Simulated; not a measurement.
# TiNH₂ (quartet): inputs that go wrong

3 inputs are run for TiNH₂ (quartet) as typed; the log has to tell whether the result can be used and what must change.

Computed with an electronic-structure code, Gaussian basis. Level: the settings change from run to run.

34 further runs of the same task are left out: 15 for a known fault of the program, 9 that didn't finish, 10 set aside as unsound or not needed.

## (1) The system

The geometry is a PBE0/def2-TZVP stationary point (not a proven minimum) of the parent state, kept for this charge and spin.

4 atoms, charge 0, spin multiplicity 4.

Atoms are counted from 1 here; the program's logs count them from 0.

Bond lengths: Ti1–N2 2.417 Å, N2–H3 1.025 Å, N2–H4 1.025 Å. Angles: Ti1–N2–H3 126.9°, Ti1–N2–H4 126.9°, H3–N2–H4 106.2°.

Coordinates:

```xyz
4

Ti    0.0000    0.0000   -0.6256
N     0.0000    0.0000    1.7916
H     0.0000    0.8197    2.4067
H     0.0000   -0.8197    2.4067
```

## (2) Try 1

The input, in.yaml:

```yaml
crystal:
  periodic: [false, false, false]
  atoms:
    - {symbol: Ti, position_ang: [0.000000, 0.000000, -0.625607]}
    - {symbol: N, position_ang: [0.000000, 0.000000, 1.791593]}
    - {symbol: H, position_ang: [0.000000, 0.819700, 2.406693]}
    - {symbol: H, position_ang: [0.000000, -0.819700, 2.406693]}
basis:
  gaussian: {orbitals: 6-31G}
magnetization: {spin_polarized: false, initial_magnetization: 3}
correlation: {method: mp2, frozen_orbitals: {Ti: 20}}
```

Run with:

```
> dft run in.yaml --threads 1 --pin off --events-out ev --progress --plain --max-ram 2393MiB
```

Output:

```text
Functional definition: HF
  name "HF"
  cite "Fock, Z. Phys. 61, 126 (1930) doi:10.1007/BF01340294"
  parent pbe
  exchange = exact_x
  correlation = 0
Error: "frozen_orbitals" has no count for N
```

Wall time 0.03 s (1 thread of Arm Neoverse V2, shared host).

**Diagnosis.** The run was refused. The frozen-orbital counts are incomplete or too large. Fix: leave frozen_orbitals out, or give each element a count that its core has.

## (3) Try 2

The input, in.yaml:

```yaml
crystal:
  periodic: [false, false, false]
  atoms:
    - {symbol: Ti, position_ang: [0.000000, 0.000000, -0.625607]}
    - {symbol: N, position_ang: [0.000000, 0.000000, 1.791593]}
    - {symbol: H, position_ang: [0.000000, 0.819700, 2.406693]}
    - {symbol: H, position_ang: [0.000000, -0.819700, 2.406693]}
basis:
  gaussian: {orbitals: def2-SVP}
magnetization: {spin_polarized: false, initial_magnetization: 3}
correlation: {method: afqmc, electrons: valence}
```

The command is unchanged.

Output:

```text
Error: YAML parse error: error: line 11 column 23: unknown variant `afqmc`, expected one of mp2, rpa, ccsd, ccsd_t, bccd, bccd_t, ccsdt, ccsdt_q, ccsdt_q_b, ccsdtq, fci, sc_nevpt2, fic_nevpt4_sd, fic_mrcisd_q, fic_mrcisd_q_relaxed
  --> <input>:11:23
   |
 9 |   gaussian: {orbitals: def2-SVP}
10 | magnetization: {spin_polarized: false, initial_magnetization: 3}
11 | correlation: {method: afqmc, electrons: valence}
   |                       ^ unknown variant `afqmc`, expected one of mp2, rpa, ccsd, ccsd_t, bccd, bccd_t, ccsdt, ccsdt_q, ccsdt_q_b, ccsdtq, fci, sc_nevpt2, fic_nevpt4_sd, fic_mrcisd_q, fic_mrcisd_q_relaxed
```

Wall time 0.03 s (1 thread of Arm Neoverse V2, shared host).

Diagnosis: The run was refused. The method's name isn't one that the program knows. Fix: name one from the list in the message.

## (4) Try 3

The input, in.yaml:

```yaml
crystal:
  periodic: [false, false, false]
  atoms:
    - {symbol: Ti, position_ang: [0.000000, 0.000000, -0.625607]}
    - {symbol: N, position_ang: [0.000000, 0.000000, 1.791593]}
    - {symbol: H, position_ang: [0.000000, 0.819700, 2.406693]}
    - {symbol: H, position_ang: [0.000000, -0.819700, 2.406693]}
basis:
  gaussian: {orbitals: def2-SVP}
magnetization: {spin_polarized: false, initial_magnetization: 3}
correlation: {method: ccsd_t, frozen_orbitals: {Ti: 9}}
scf: {lower_state_search: full}
```

Launched as before.

Output:

```text
Functional definition: HF
  name "HF"
  cite "Fock, Z. Phys. 61, 126 (1930) doi:10.1007/BF01340294"
  parent pbe
  exchange = exact_x
  correlation = 0
Error: "frozen_orbitals" has no count for N
```

It took 0.03 s on 1 thread of Arm Neoverse V2, shared host.

Diagnosis: The run was refused. The frozen-orbital counts are incomplete or too large. Cure: leave frozen_orbitals out, or give each element a count that its core has.

## (5) How the runs ended

| try | level | ended | cause | time |
| --- | --- | --- | --- | --- |
| 1 | MP2 on ROHF/6-31G | refused | the frozen-orbital counts are incomplete or too large | 0.03 s |
| 2 | 'afqmc'/def2-SVP | refused | the method's name isn't one that the program knows | 0.03 s |
| 3 | CCSD(T) on ROHF/def2-SVP | refused | the frozen-orbital counts are incomplete or too large | 0.03 s |

3 refused.
